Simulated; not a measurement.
# SnO: a line through an energy map, part 2 of 2

How does the energy of SnO (Pmn2_1, No. 31; 4 atoms in the cell) vary with equal normal strain along x and y, at engineering shear strain xy = 0.0 %?

DFT PBE+D3(BJ), scalar-relativistic, plane waves, PAW. Earlier steps stand in the parts before.

**7. Grid point (0.0 %, 7.3 %)**

File input.yaml:

```yaml
crystal:
  lattice:
    - [3.5928719209, 0.0, 0.0]
    - [0.0, 6.1414843469, 0.0]
    - [0.0, 0.0, 3.9124910623]
  atoms:
    - { symbol: Sn, position: [0.0, 0.2345104856, 0.5269946555] }
    - { symbol: Sn, position: [0.5, 0.7654895144, 0.0269946555] }
    - { symbol: O, position: [0.0, 0.8836051479, 0.7230063445] }
    - { symbol: O, position: [0.5, 0.1163948521, 0.2230063445] }
basis:
  ecutwfc: 520.0
kpoints:
  mp_grid: { grid: [8, 6, 8] }
hamiltonian:
  xc: pbe
  dispersion: d3bj
scf:
  occupations: { method: gaussian, width: 0.05 }
output:
  forces: true
  stress: true
  eigenvalues: true
```

Launch:

```sh
$ dft run input.yaml --threads 1 --pin off --max-ram 2048MiB --backend cpu --events-out ev --progress --plain --runs-dir out
```

The program printed:

```text
Warning: RAYON_NUM_THREADS=1 ignored (pool sized by the plan → 1); use --threads N
Engine: dft, x86_64-unknown-linux-gnu
Pseudopotentials: kind: paw
Pseudopotential: Sn, paw, valence charge 14, recommended cutoff 420 eV (normal), Sn.paw
Pseudopotential: O, paw, valence charge 6, recommended cutoff 420 eV (normal), O.paw
Functional definition: PBE
  parameter kappa = 0.804
  parameter beta = 0.06672455060314922
  exchange = pbe_x(kappa = kappa, mu = beta*pi^2/3)
  correlation = pbe_c(beta = beta)
Crystal: 4 atoms, lattice volume = 86.331 Å³
Basis set: ecut = 520 eV, 2321 PW (Γ), exchange–correlation on 54×96×60 points (8 copies of the dense FFT grid, shifted against one another)
Bands: 24, of which v1, the nominal top of the filled ones, is band 20 counted from 1 (19 counted from 0)
Symmetry: 4 space group operations
Space group: Pmn21 (ITA 31), of the structure as read, at distance tolerance 4.4e-5 Å
k-points: 100 of 384 (time reversal used)
Non-local potential: Sn, projectors of the file, l = 0: 2, l = 1: 2, l = 2: 2, l = 3: 2
Non-local potential: O, projectors of the file, l = 0: 2, l = 1: 2, l = 2: 1
PAW form: soft (Blöchl's): semilocal exchange-correlation on the pseudo side does not see the compensation charge
PAW one-centre angular grid: Sn, 590 points (default); XC on 64 Gauss nodes
PAW one-centre angular grid: O, 110 points (default); XC on 64 Gauss nodes
Initial density: superposition of atomic densities (neutral atoms: chi_scale 0, normalization atom), corrected by the library's trained network
Initial wavefunctions: pseudopotential atomic-orbital guess
Functional: x = pbe(κ = 0.804, μ = 0.2195149727645171), c = pbe(β = 0.06672455060314922)
SCF iter   1: F=—  HF=-13183.549357 eV  |F-HF|=—  |Δ(HF+E_count)|=         —  Δρ=2.44e-3  dr2=9.89e-3  ethr=1.77e-3  ⟨swp⟩=6.1  Hψ=11320  notcnv=0
preconditioner: auto → Resta (q_TF=auto, 2.400 Å⁻¹)  ε∞=3.2  [insulator: Δε(μ)=1.424 eV  Ē_g=17.044 eV  σ=0.050 eV  W_gap=1.00  n_scr=20 (ndim 8)  ℏωp=25.3 eV  f_vac=0.010  D(μ)=0.00/eV (n_scr^D=0)  ε∞_Penn≈3.2]
SCF iter   2: F=—  HF=-13183.546893 eV  |F-HF|=—  |Δ(HF+E_count)|=   2.46e-3  Δρ=1.02e-3  dr2=1.43e-3  ethr=2.47e-5  ⟨swp⟩=2.3  Hψ=5203  notcnv=0
SCF iter   3: F=—  HF=-13183.546949 eV  |F-HF|=—  |Δ(HF+E_count)|=   5.66e-5  Δρ=3.21e-4  dr2=1.33e-4  ethr=3.57e-6  ⟨swp⟩=2.6  Hψ=3999  notcnv=0
SCF iter   4: F=—  HF=-13183.546984 eV  |F-HF|=—  |Δ(HF+E_count)|=   3.46e-5  Δρ=1.14e-4  dr2=1.73e-5  ethr=3.32e-7  ⟨swp⟩=3.0  Hψ=4449  notcnv=0
SCF iter   5: F=—  HF=-13183.546996 eV  |F-HF|=—  |Δ(HF+E_count)|=   1.27e-5  Δρ=3.11e-5  dr2=8.35e-7  ethr=4.34e-8  ⟨swp⟩=2.0  Hψ=3200  notcnv=0
SCF iter   6: F=-13183.546997 eV  HF=-13183.546997 eV  |F-HF|=1.05e-8  |Δ(HF+E_count)|=   7.03e-7  Δρ=8.23e-6  dr2=4.66e-8  ethr=2.50e-10  ⟨swp⟩=7.0  Hψ=11717  notcnv=0
SCF 1 converged in 6 iterations: F = -13183.546997 eV  dr2 = 4.66e-8
SCF converged after 6 iterations
Free energy (F): -13183.546997 eV
Harris-Foulkes:  -13183.546997 eV  (|F-HF|=1.05e-8)
Internal energy: -13183.546997 eV  (E = F + TS)
E sigma→0 (E₀):  -13183.546997 eV
Fermi energy:    6.995985 eV
--- Per-component energies (eV) ---
  E_band       = -280.556956
  E_kinetic    = 712.512383
  E_local      = -3043.561007  (includes V_loc(G=0)·N_el)
  E_nonlocal   = 30.968212
  E_hartree    = 1585.830420
  E_xc         = -910.194754
  E_vxc        = -376.425557  (∫ρ·V_xc dr)
  E_paw        = -8584.697507  (= ΣΔE_a)
  E_vpaw       = -775.722625  (= ΣTr[D̂ρ^β])
  E_aug_tail   = 0.001498  (compensation charges beyond the density's cutoff)
  E_ewald      = -2973.629686
  E_disp       = -0.776556  (pairwise vdW)
  E_smearing   = -0.000000  (= −TS)
  E_closure    = -0.000000  (closes the sum)
  Σ components = -13183.546997   (vs F -13183.546997, Δ=0.00e0)
--- Forces (eV/Å), atoms counted from 1 ---
  atom   1  Sn     0.00000000    -1.70997630    -0.38491023
  atom   2  Sn     0.00000000     1.70997630    -0.38491023
  atom   3  O      0.00000000     0.12993603     0.38490370
  atom   4  O      0.00000000    -0.12993603     0.38490370
  max |Σ_I F_I| component: 1.31e-5 eV/Å
--- Stress (GPa, compression-positive) ---
      -10.808363       0.000000       0.000000
        0.000000     -10.456988       0.000000
        0.000000       0.000000      -5.943041
  P = ⅓ Tr σ = -9.0695 GPa (-90.695 kbar)
--- Band table (eV; the first three rows and the last of 100) ---
  k-point 0: bands = ["-14.5890", "-14.4888", "-14.4560", "-14.4256", "-14.4128", "-14.3834", "-14.3610", "-14.3465", "-14.3380", "-14.3142", "-11.3254", "-10.0992", "-0.1820", "0.6403", "2.8321", "3.0575", "3.7337", "4.2766", "4.9197", "6.2823", "9.1228", "9.8376", "12.0758", "12.2352"]
  k-point 1: bands = ["-14.5856", "-14.4895", "-14.4504", "-14.4265", "-14.4148", "-14.3877", "-14.3605", "-14.3451", "-14.3392", "-14.3153", "-11.2712", "-10.1361", "-0.1810", "0.6468", "2.7336", "3.1197", "3.7747", "4.2541", "5.0518", "6.1371", "9.2193", "9.4778", "11.3861", "12.2981"]
  k-point 2: bands = ["-14.5749", "-14.4951", "-14.4369", "-14.4286", "-14.4198", "-14.3968", "-14.3586", "-14.3420", "-14.3410", "-14.3183", "-11.1193", "-10.2464", "-0.1580", "0.5900", "2.6727", "3.2930", "3.8771", "4.1767", "5.2846", "5.7295", "8.8424", "9.2633", "10.4971", "12.2670"]
  k-point 99: bands = ["-14.5870", "-14.5870", "-14.4229", "-14.4229", "-14.3992", "-14.3992", "-14.3594", "-14.3594", "-14.3116", "-14.3116", "-10.3186", "-10.3186", "0.1160", "0.1160", "2.9684", "2.9684", "3.2286", "3.2286", "5.7268", "5.7268", "8.8177", "8.8177", "10.0777", "10.0777"]
```

Wall time 10 s (1 thread of Intel Xeon 6975P-C (Granite Rapids), shared host); peak memory 0.55 GiB.

Energy on the map's scale: 110 meV/atom.

**8. The run at (0.0 %, 11.0 %)**

input.yaml: that of step 7 with these lines changed.

```diff
@@ -2,4 +2,4 @@
   lattice:
-    - [3.5928719209, 0.0, 0.0]
-    - [0.0, 6.1414843469, 0.0]
+    - [3.7157251767, 0.0, 0.0]
+    - [0.0, 6.3514838583, 0.0]
     - [0.0, 0.0, 3.9124910623]
```

Launch:

```sh
$ dft run input.yaml --threads 1 --pin off --max-ram 2048MiB --backend cpu --events-out ev --progress --plain --runs-dir out
```

The program printed:

```text
Warning: RAYON_NUM_THREADS=1 ignored (pool sized by the plan → 1); use --threads N
[... 9 set-up lines as earlier in the session ...]
Crystal: 4 atoms, lattice volume = 92.336 Å³
Basis set: ecut = 520 eV, 2465 PW (Γ), exchange–correlation on 60×96×60 points (8 copies of the dense FFT grid, shifted against one another)
Bands: 24, of which v1, the nominal top of the filled ones, is band 20 counted from 1 (19 counted from 0)
[... 1 set-up line as earlier in the session ...]
Space group: Pmn21 (ITA 31), of the structure as read, at distance tolerance 4.5e-5 Å
k-points: 100 of 384 (time reversal used)
[... 8 set-up lines as earlier in the session ...]
SCF iter   1: F=—  HF=-13183.148418 eV  |F-HF|=—  |Δ(HF+E_count)|=         —  Δρ=2.54e-3  dr2=1.20e-2  ethr=1.77e-3  ⟨swp⟩=6.1  Hψ=11317  notcnv=0
preconditioner: auto → Resta (q_TF=auto, 2.373 Å⁻¹)  ε∞=3.1  [insulator: Δε(μ)=1.393 eV  Ē_g=16.735 eV  σ=0.050 eV  W_gap=1.00  n_scr=20 (ndim 8)  ℏωp=24.4 eV  f_vac=0.032  D(μ)=0.00/eV (n_scr^D=0)  ε∞_Penn≈3.1]
SCF iter   2: F=—  HF=-13183.146063 eV  |F-HF|=—  |Δ(HF+E_count)|=   2.36e-3  Δρ=1.80e-3  dr2=2.84e-3  ethr=3.00e-5  ⟨swp⟩=2.8  Hψ=5325  notcnv=0
SCF iter   3: F=—  HF=-13183.145820 eV  |F-HF|=—  |Δ(HF+E_count)|=   2.43e-4  Δρ=9.01e-4  dr2=1.07e-3  ethr=7.09e-6  ⟨swp⟩=2.0  Hψ=3321  notcnv=0
SCF iter   4: F=—  HF=-13183.145824 eV  |F-HF|=—  |Δ(HF+E_count)|=   4.06e-6  Δρ=2.24e-4  dr2=6.27e-5  ethr=2.68e-6  ⟨swp⟩=2.1  Hψ=2894  notcnv=0
SCF iter   5: F=—  HF=-13183.145922 eV  |F-HF|=—  |Δ(HF+E_count)|=   9.71e-5  Δρ=9.86e-5  dr2=1.11e-5  ethr=1.57e-7  ⟨swp⟩=3.0  Hψ=4573  notcnv=0
SCF iter   6: F=—  HF=-13183.145932 eV  |F-HF|=—  |Δ(HF+E_count)|=   1.04e-5  Δρ=3.40e-5  dr2=7.27e-7  ethr=2.77e-8  ⟨swp⟩=2.0  Hψ=3200  notcnv=0
SCF iter   7: F=-13183.145933 eV  HF=-13183.145933 eV  |F-HF|=3.43e-8  |Δ(HF+E_count)|=   9.17e-7  Δρ=6.47e-6  dr2=2.52e-8  ethr=2.50e-10  ⟨swp⟩=3.8  Hψ=10888  notcnv=0
WARN: dispersion: an atom stands within reach of a switch of its C6 between two reference coordination numbers of its element: through that C6 alone, e_disp changes by 0.025 eV or more while the distances to its neighbours run over a stretch of 0.05 Å that contains this geometry (sites counted from 0 in the run's list of atoms or, in a supercell that it derives, in that cell's: here a list of 4) — site 0 (Sn): coordination number 3.319 (about 2.97 to 3.66 with every neighbour 0.05 Å farther or nearer), switch near 3.419 between the references 2.926 (weight 0.69) and 3.912 (weight 0.31), e_disp changing by some 0.03 eV; site 1 (Sn): coordination number 3.319 (about 2.97 to 3.66 with every neighbour 0.05 Å farther or nearer), switch near 3.419 between the references 2.926 (weight 0.69) and 3.912 (weight 0.31), e_disp changing by some 0.03 eV; some 0.07 eV in sum. This is how the published method behaves, and the energy and the forces stay consistent. Where you compare this geometry's total energy with another's, compare their components.e_disp too, and, where the geometries are yours to choose, keep both on one side of the switch, which a site's coordination number tells: a relaxation that ends in reach of it can search the other side under relax.adjacent_minimum: search, except where no move that the cell, the constraints and the symmetry allow carries the atom there
SCF 1 converged in 7 iterations: F = -13183.145933 eV  dr2 = 2.52e-8
SCF converged after 7 iterations
Free energy (F): -13183.145933 eV
Harris-Foulkes:  -13183.145933 eV  (|F-HF|=3.43e-8)
Internal energy: -13183.145933 eV  (E = F + TS)
E sigma→0 (E₀):  -13183.145933 eV
Fermi energy:    6.159864 eV
--- Per-component energies (eV) ---
  E_band       = -306.971697
  E_kinetic    = 708.831108
  E_local      = -3144.707976  (includes V_loc(G=0)·N_el)
  E_nonlocal   = 30.596341
  E_hartree    = 1623.608719
  E_xc         = -909.159215
  E_vxc        = -374.912361  (∫ρ·V_xc dr)
  E_paw        = -8583.499527  (= ΣΔE_a)
  E_vpaw       = -774.002021  (= ΣTr[D̂ρ^β])
  E_aug_tail   = 0.001459  (compensation charges beyond the density's cutoff)
  E_ewald      = -2908.012179
  E_disp       = -0.804662  (pairwise vdW)
  E_smearing   = -0.000000  (= −TS)
  E_closure    = -0.000000  (closes the sum)
  Σ components = -13183.145933   (vs F -13183.145933, Δ=0.00e0)
--- Forces (eV/Å), atoms counted from 1 ---
  atom   1  Sn     0.00000000    -2.02813195    -0.44076063
  atom   2  Sn    -0.00000000     2.02813195    -0.44076063
  atom   3  O      0.00000000     0.07172862     0.44075011
  atom   4  O      0.00000000    -0.07172862     0.44075011
  max |Σ_I F_I| component: 2.10e-5 eV/Å
--- Stress (GPa, compression-positive) ---
      -11.609544       0.000000      -0.000000
        0.000000     -11.539359      -0.000000
       -0.000000      -0.000000      -5.670949
  P = ⅓ Tr σ = -9.6066 GPa (-96.066 kbar)
--- Band table (eV; the first three rows and the last of 100) ---
  k-point 0: bands = ["-15.3389", "-15.2934", "-15.2671", "-15.2389", "-15.2305", "-15.2036", "-15.1810", "-15.1637", "-15.1621", "-15.1383", "-11.5965", "-10.5949", "-0.6994", "-0.0823", "2.4048", "2.5704", "3.3811", "3.7305", "4.4385", "5.4621", "8.1206", "9.1398", "11.0693", "11.1196"]
  k-point 1: bands = ["-15.3369", "-15.2918", "-15.2619", "-15.2399", "-15.2322", "-15.2070", "-15.1806", "-15.1643", "-15.1610", "-15.1391", "-11.5508", "-10.6233", "-0.6848", "-0.0643", "2.3266", "2.6324", "3.3962", "3.7131", "4.5405", "5.3406", "8.2130", "8.7210", "10.3684", "11.1883"]
  k-point 2: bands = ["-15.3306", "-15.2902", "-15.2494", "-15.2422", "-15.2363", "-15.2147", "-15.1793", "-15.1662", "-15.1582", "-15.1414", "-11.4230", "-10.7091", "-0.6346", "-0.0678", "2.2703", "2.8045", "3.4445", "3.6487", "4.7241", "4.9896", "7.9832", "8.2428", "9.4617", "11.1680"]
  k-point 99: bands = ["-15.3372", "-15.3372", "-15.2400", "-15.2400", "-15.2220", "-15.2220", "-15.1775", "-15.1775", "-15.1364", "-15.1364", "-10.7852", "-10.7852", "-0.3269", "-0.3269", "2.5550", "2.5550", "2.7035", "2.7035", "4.9305", "4.9305", "7.9833", "7.9833", "9.1104", "9.1104"]
```

It took 12 s on 1 thread of Intel Xeon 6975P-C (Granite Rapids), shared host; peak memory 0.56 GiB.

On the map this point reads 210 meV/atom.

**9. Results**

What follows sums up all 2 parts.

```
equal normal strain along x and y (%)  step  energy (meV/atom)  slope (meV/atom per %)  pressure (GPa)  band gap on the k-mesh (eV)  largest force on an atom (eV/Å)
                                −11.0     3                396                     −83            36.3                         0.79                             5.03
                                 −7.3     4                159                     −48            19.8                         1.03                             2.94
                                 −3.7     5                 36                     −21             8.1                         1.20                             1.30
                                  0.0     –                  0                       0             0.0                         1.32                             0.01
                                  3.7     6                 30                      16            −5.6                         1.43                             1.01
                                  7.3     7                110                      27            −9.1                         1.43                             1.75
                                 11.0     8                210                      30            −9.6                         1.40                             2.08
```

Energies count from the relaxed crystal. Rows without a step come from runs not printed here or follow by symmetry. Slopes come from the forces (and the stress, where the cell changes), not from differences of energies.

In words: Along the line the energy is lowest at 0.0 %, 0 meV/atom from the zero. The highest point computed, at −11.0 %, lies 396 meV/atom above the lowest. This is one cut through a surface in two coordinates; it holds the lowest point sampled, which need not be a minimum. With the other coordinates free, the energies away from the reference would be the same or lower. The log warns that the dispersion term switches its coefficients with the atoms' coordination near these geometries, so kinks or extra dips may come from it and not from the bonding.

These are semilocal Kohn-Sham gaps, which aren't the measured quantity. Such gaps usually fall short of the measured ones.
